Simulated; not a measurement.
# C₇H₁₄: single points with varied inputs, part 2 of 2

Gaussian basis; the settings change from run to run. Earlier steps stand in the parts before.

### 6 B3LYP/6-31++G**

Options: atoms shaken by 0.03 Å, high accuracy.

in.yaml

```yaml
crystal:
  periodic: [false, false, false]
  atoms:
    - {symbol: C, position_ang: [0.320243, -2.566619, 0.442794]}
    - {symbol: C, position_ang: [0.378953, -0.998926, 0.613156]}
    - {symbol: C, position_ang: [-1.037943, -0.404066, 1.067912]}
    - {symbol: C, position_ang: [-0.865880, 0.986448, 0.620287]}
    - {symbol: C, position_ang: [-0.270446, 0.989073, -0.758342]}
    - {symbol: C, position_ang: [0.512950, 2.318798, -1.229540]}
    - {symbol: C, position_ang: [0.717127, -0.214792, -0.633768]}
    - {symbol: H, position_ang: [0.008914, -3.030577, 1.400107]}
    - {symbol: H, position_ang: [1.319820, -2.903053, 0.071874]}
    - {symbol: H, position_ang: [-0.412022, -2.804605, -0.338074]}
    - {symbol: H, position_ang: [1.089596, -0.720333, 1.380717]}
    - {symbol: H, position_ang: [-1.199154, -0.541862, 2.142851]}
    - {symbol: H, position_ang: [-1.795971, -0.877859, 0.440891]}
    - {symbol: H, position_ang: [-1.810378, 1.588403, 0.594021]}
    - {symbol: H, position_ang: [-0.215072, 1.559331, 1.329925]}
    - {symbol: H, position_ang: [-0.995663, 0.757460, -1.427755]}
    - {symbol: H, position_ang: [-0.249858, 3.078502, -1.224563]}
    - {symbol: H, position_ang: [1.272287, 2.518282, -0.404966]}
    - {symbol: H, position_ang: [0.872587, 2.177719, -2.194418]}
    - {symbol: H, position_ang: [1.722402, 0.083033, -0.613856]}
    - {symbol: H, position_ang: [0.602671, -0.842139, -1.524115]}
basis:
  gaussian: {orbitals: "6-31++G**"}
hamiltonian: {xc: {name: B3LYP}}
accuracy: high
```

Launch:

```console
> dft run in.yaml --threads 2 --pin off --events-out ev --progress --plain --max-ram 32768MiB --backend cpu
```

Log (excerpt; [...] marks lines left out):

```text
Functional definition: B3LYP
  name "B3LYP"
  cite "Stephens, Devlin, Chabalowski & Frisch, J. Phys. Chem. 98, 11623 (1994) doi:10.1021/j100096a001"
  cite "Becke, Phys. Rev. A 38, 3098 (1988) doi:10.1103/PhysRevA.38.3098"
  cite "Lee, Yang & Parr, Phys. Rev. B 37, 785 (1988) doi:10.1103/PhysRevB.37.785"
  cite "Vosko, Wilk & Nusair, Can. J. Phys. 58, 1200 (1980) doi:10.1139/p80-159"
[...]
4939 factors; integrals over basis functions are off by at most 3.2e-9 eV
[...]
mean field -7488.13360110 eV, -275.1838342010 hartree, gradient 4.0e-8 eV, S^2 0.000000; 0 other end points of the search recorded, 0 dependent functions left out
reference -7488.13366172 eV, -275.1838364290 hartree; 28, 28 occupied and 189, 189 virtual orbitals, 4939 factors
Total energy: -7488.13366172 eV, -275.1838364290 hartree
```

Wall time 24 s (2 threads of AMD EPYC 7R13, shared host); peak memory 1.8 GiB.

### 7 PBE0/aug-cc-pVTZ

This run has multiplicity 3, a grid of angular degree 23.

in.yaml

```yaml
crystal:
  periodic: [false, false, false]
  atoms:
    - {symbol: C, position_ang: [0.339666, -2.524565, 0.442742]}
    - {symbol: C, position_ang: [0.345668, -1.019335, 0.622538]}
    - {symbol: C, position_ang: [-1.001213, -0.428424, 1.043697]}
    - {symbol: C, position_ang: [-0.882280, 1.035000, 0.652189]}
    - {symbol: C, position_ang: [-0.226589, 0.980702, -0.728959]}
    - {symbol: C, position_ang: [0.447096, 2.270785, -1.153071]}
    - {symbol: C, position_ang: [0.724035, -0.232364, -0.649952]}
    - {symbol: H, position_ang: [0.054212, -3.037062, 1.365602]}
    - {symbol: H, position_ang: [1.324365, -2.896522, 0.147216]}
    - {symbol: H, position_ang: [-0.372870, -2.816228, -0.335399]}
    - {symbol: H, position_ang: [1.070644, -0.769665, 1.406775]}
    - {symbol: H, position_ang: [-1.219717, -0.587284, 2.102702]}
    - {symbol: H, position_ang: [-1.807370, -0.902206, 0.469600]}
    - {symbol: H, position_ang: [-1.834761, 1.570939, 0.647026]}
    - {symbol: H, position_ang: [-0.219142, 1.554934, 1.354949]}
    - {symbol: H, position_ang: [-1.015355, 0.749790, -1.455262]}
    - {symbol: H, position_ang: [-0.262471, 3.102319, -1.182544]}
    - {symbol: H, position_ang: [1.244570, 2.536881, -0.451997]}
    - {symbol: H, position_ang: [0.894918, 2.180953, -2.146402]}
    - {symbol: H, position_ang: [1.767826, 0.093119, -0.611744]}
    - {symbol: H, position_ang: [0.628765, -0.861757, -1.539711]}
basis:
  gaussian: {orbitals: aug-cc-pVTZ, final_grid: {core_spheres: 8, valence_spheres: 7, degree: 23}}
magnetization: {spin_polarized: true, initial_magnetization: 2}
hamiltonian: {xc: {name: PBE0}}
```

Launch:

```console
> dft run in.yaml --threads 2 --pin off --events-out ev --progress --plain --max-ram 32768MiB --backend cuda --devices 0, --max-vram 18GiB
```

Log (excerpt; [...] marks lines left out):

```text
Functional definition: PBE0
  name "PBE0"
  cite "Adamo & Barone, J. Chem. Phys. 110, 6158 (1999) doi:10.1063/1.478522"
  cite "Perdew, Burke & Ernzerhof, Phys. Rev. Lett. 77, 3865 (1996) doi:10.1103/PhysRevLett.77.3865"
  parent pbe
[...]
2275 factors; their error is unknown
[...]
mean field -7473.98034546 eV, -274.6637116498 hartree, gradient 8.0e-6 eV, S^2 2.002770; 10 other end points of the search recorded, 0 dependent functions left out
reference -7473.98039143 eV, -274.6637133391 hartree; 29, 27 occupied and 615, 617 virtual orbitals, 2275 factors
Total energy: -7473.98039143 eV, -274.6637133391 hartree
```

It took 42 s on 1 × H100 (card shared with other runs) with 2 threads of AMD EPYC 7R13, shared host; peak host memory 1.4 GiB.

⟨S²⟩ 2.003.

### 8 r2SCAN0/def2-SVPD

in.yaml: that of step 7 with these lines changed.

```diff
@@ -25,4 +25,3 @@
 basis:
-  gaussian: {orbitals: aug-cc-pVTZ, final_grid: {core_spheres: 8, valence_spheres: 7, degree: 23}}
-magnetization: {spin_polarized: true, initial_magnetization: 2}
-hamiltonian: {xc: {name: PBE0}}
+  gaussian: {orbitals: def2-SVPD}
+hamiltonian: {xc: {name: r2SCAN0}}
```

Launch:

```console
> dft run in.yaml --threads 2 --pin off --events-out ev --progress --plain --max-ram 32768MiB --backend cpu
```

Log (excerpt; [...] marks lines left out):

```text
Functional definition: r2SCAN0
  name "r2SCAN0"
  cite "Bursch, Neugebauer, Ehlert & Grimme, J. Chem. Phys. 156, 134105 (2022) doi:10.1063/5.0086040"
  cite "Furness, Kaplan, Ning, Perdew & Sun, J. Phys. Chem. Lett. 11, 8208 (2020) doi:10.1021/acs.jpclett.0c02405"
  cite "Furness, Kaplan, Ning, Perdew & Sun, J. Phys. Chem. Lett. 11, 9248 (2020) doi:10.1021/acs.jpclett.0c03077"
  parent r2scan
[...]
2079 factors; their error is unknown
[...]
mean field -7477.83369532 eV, -274.8053196453 hartree, gradient 1.8e-5 eV, S^2 0.000000; 0 other end points of the search recorded, 0 dependent functions left out
reference -7477.83370809 eV, -274.8053201144 hartree; 28, 28 occupied and 224, 224 virtual orbitals, 2079 factors
Total energy: -7477.83370809 eV, -274.8053201144 hartree
```

Wall time 9.5 s (2 threads of AMD EPYC 7R13, shared host); peak memory 0.67 GiB.

### 9 revPBE/6-31++G**

This run has atoms shaken by 0.15 Å, the search for lower states set to full.

in.yaml

```yaml
crystal:
  periodic: [false, false, false]
  atoms:
    - {symbol: C, position_ang: [0.481019, -2.378443, 0.582961]}
    - {symbol: C, position_ang: [0.401681, -0.762021, 0.653456]}
    - {symbol: C, position_ang: [-0.955244, -0.298181, 1.036535]}
    - {symbol: C, position_ang: [-0.971592, 1.041095, 0.642710]}
    - {symbol: C, position_ang: [-0.111821, 1.219384, -0.641433]}
    - {symbol: C, position_ang: [0.569170, 2.165184, -1.299750]}
    - {symbol: C, position_ang: [0.755144, -0.364064, -0.784532]}
    - {symbol: H, position_ang: [0.088987, -2.964157, 1.433457]}
    - {symbol: H, position_ang: [1.380304, -2.670528, 0.088361]}
    - {symbol: H, position_ang: [-0.237008, -2.808498, -0.296168]}
    - {symbol: H, position_ang: [1.162929, -0.860925, 1.115371]}
    - {symbol: H, position_ang: [-1.033528, -0.418769, 1.923024]}
    - {symbol: H, position_ang: [-1.699202, -0.954385, 0.426586]}
    - {symbol: H, position_ang: [-1.911044, 1.572327, 0.477473]}
    - {symbol: H, position_ang: [-0.180071, 1.725470, 1.335830]}
    - {symbol: H, position_ang: [-0.824762, 0.513596, -1.455495]}
    - {symbol: H, position_ang: [-0.517497, 3.195072, -1.039540]}
    - {symbol: H, position_ang: [1.165802, 2.497311, -0.405945]}
    - {symbol: H, position_ang: [0.947041, 2.036088, -2.115758]}
    - {symbol: H, position_ang: [1.505829, 0.118345, -0.493518]}
    - {symbol: H, position_ang: [0.621206, -0.763674, -1.644616]}
basis:
  gaussian: {orbitals: "6-31++G**"}
hamiltonian: {xc: {name: revPBE}}
scf: {lower_state_search: full}
```

The command is unchanged.

Log:

```text
Functional definition: revPBE
  name "revPBE"
  cite "Zhang & Yang, Phys. Rev. Lett. 80, 890 (1998) doi:10.1103/PhysRevLett.80.890"
  cite "Perdew, Burke & Ernzerhof, Phys. Rev. Lett. 77, 3865 (1996) doi:10.1103/PhysRevLett.77.3865"
  parameter kappa = 1.245
  parameter beta = 0.06672455060314922
  exchange = pbe_x(kappa = kappa, mu = beta*pi^2/3)
  correlation = pbe_c(beta = beta)
2226 factors; their error is unknown
mean field evaluation 1: about -7440.2430 eV, gradient 1.1e2 eV
mean field evaluation 2: about -7138.4251 eV, gradient 3.1e2 eV
mean field evaluation 4: about -7472.4245 eV, gradient 3.2e1 eV
mean field evaluation 8: about -7474.8962 eV, gradient 3.9e-1 eV
mean field evaluation 16: about -7474.7460 eV, gradient 4.4e-3 eV
mean field -7474.74599234 eV, -274.6918486535 hartree, gradient 3.4e-5 eV, S^2 0.000000; 0 other end points of the search recorded, 0 dependent functions left out
reference -7474.74611868 eV, -274.6918532967 hartree; 28, 28 occupied and 189, 189 virtual orbitals, 2226 factors
Total energy: -7474.74611868 eV, -274.6918532967 hartree
```

Run time: 5 s. Hardware: 2 threads of AMD EPYC 7R13, shared host; peak memory 0.37 GiB.

### 10 BLYP/6-31G*

This run has D3(BJ) dispersion, the search for lower states set to off.

in.yaml

```yaml
crystal:
  periodic: [false, false, false]
  atoms:
    - {symbol: C, position_ang: [0.339666, -2.524565, 0.442742]}
    - {symbol: C, position_ang: [0.345668, -1.019335, 0.622538]}
    - {symbol: C, position_ang: [-1.001213, -0.428424, 1.043697]}
    - {symbol: C, position_ang: [-0.882280, 1.035000, 0.652189]}
    - {symbol: C, position_ang: [-0.226589, 0.980702, -0.728959]}
    - {symbol: C, position_ang: [0.447096, 2.270785, -1.153071]}
    - {symbol: C, position_ang: [0.724035, -0.232364, -0.649952]}
    - {symbol: H, position_ang: [0.054212, -3.037062, 1.365602]}
    - {symbol: H, position_ang: [1.324365, -2.896522, 0.147216]}
    - {symbol: H, position_ang: [-0.372870, -2.816228, -0.335399]}
    - {symbol: H, position_ang: [1.070644, -0.769665, 1.406775]}
    - {symbol: H, position_ang: [-1.219717, -0.587284, 2.102702]}
    - {symbol: H, position_ang: [-1.807370, -0.902206, 0.469600]}
    - {symbol: H, position_ang: [-1.834761, 1.570939, 0.647026]}
    - {symbol: H, position_ang: [-0.219142, 1.554934, 1.354949]}
    - {symbol: H, position_ang: [-1.015355, 0.749790, -1.455262]}
    - {symbol: H, position_ang: [-0.262471, 3.102319, -1.182544]}
    - {symbol: H, position_ang: [1.244570, 2.536881, -0.451997]}
    - {symbol: H, position_ang: [0.894918, 2.180953, -2.146402]}
    - {symbol: H, position_ang: [1.767826, 0.093119, -0.611744]}
    - {symbol: H, position_ang: [0.628765, -0.861757, -1.539711]}
basis:
  gaussian: {orbitals: "6-31G*"}
hamiltonian: {xc: {name: BLYP}, dispersion: d3bj}
scf: {lower_state_search: off}
```

Same command.

Log (excerpt; [...] marks lines left out):

```text
Functional definition: BLYP
  name "BLYP"
  cite "Becke, Phys. Rev. A 38, 3098 (1988) doi:10.1103/PhysRevA.38.3098"
  cite "Lee, Yang & Parr, Phys. Rev. B 37, 785 (1988) doi:10.1103/PhysRevB.37.785"
[...]
1785 factors; their error is unknown
[...]
mean field -7482.82658955 eV, -274.9888051239 hartree, gradient 6.9e-6 eV, S^2 0.000000; 0 other end points of the search recorded, 0 dependent functions left out
reference -7482.82691881 eV, -274.9888172240 hartree; 28, 28 occupied and 105, 105 virtual orbitals, 1785 factors
Total energy: -7483.86564644 eV, -275.0269897604 hartree
Checks for a lower state left out: stability, starts, cluster_reference, orbital_swaps, neighbouring_geometries, increment
```

It took 1.4 s on 2 threads of AMD EPYC 7R13, shared host.

### 11 All runs side by side

```
              level  charge  multiplicity  geometry  functions  energy (eV)   time
  revPBE/def2-mTZVP       0             1    shaken        175    -7488.460  3.2 s
     B97M-V/pcseg-2       0             1   relaxed        406    -7490.815    6 s
revPBE0/aug-pcseg-2       0             1   relaxed        644    -7488.844    7 s
  B3LYP5/cc-pVTZ-DK      -1             2    shaken        406    -7455.002   19 s
    B3LYP/6-31++G**       0             1    shaken        217    -7488.134   24 s
   PBE0/aug-cc-pVTZ       0             3   relaxed        644    -7473.980   42 s
  r2SCAN0/def2-SVPD       0             1   relaxed        252    -7477.834  9.5 s
   revPBE/6-31++G**       0             1    shaken        217    -7474.746    5 s
        BLYP/6-31G*       0             1   relaxed        133    -7483.866  1.4 s
```

### 12 What came out

This closing draws on all 2 parts.

| quantity | value |
| --- | --- |
| runs | 9 |
| quickest | BLYP/6-31G*, 1.4 s |
| slowest | PBE0/aug-cc-pVTZ, 42 s |
| spread of total energies, same state and geometry | 13.0 eV |

In words: PBE0/aug-cc-pVTZ took 31 times as long as BLYP/6-31G*. The jobs differ in tasks and options as well as level. Total energies at one charge and spin differ by 13 eV between levels, so only differences within one level mean anything.
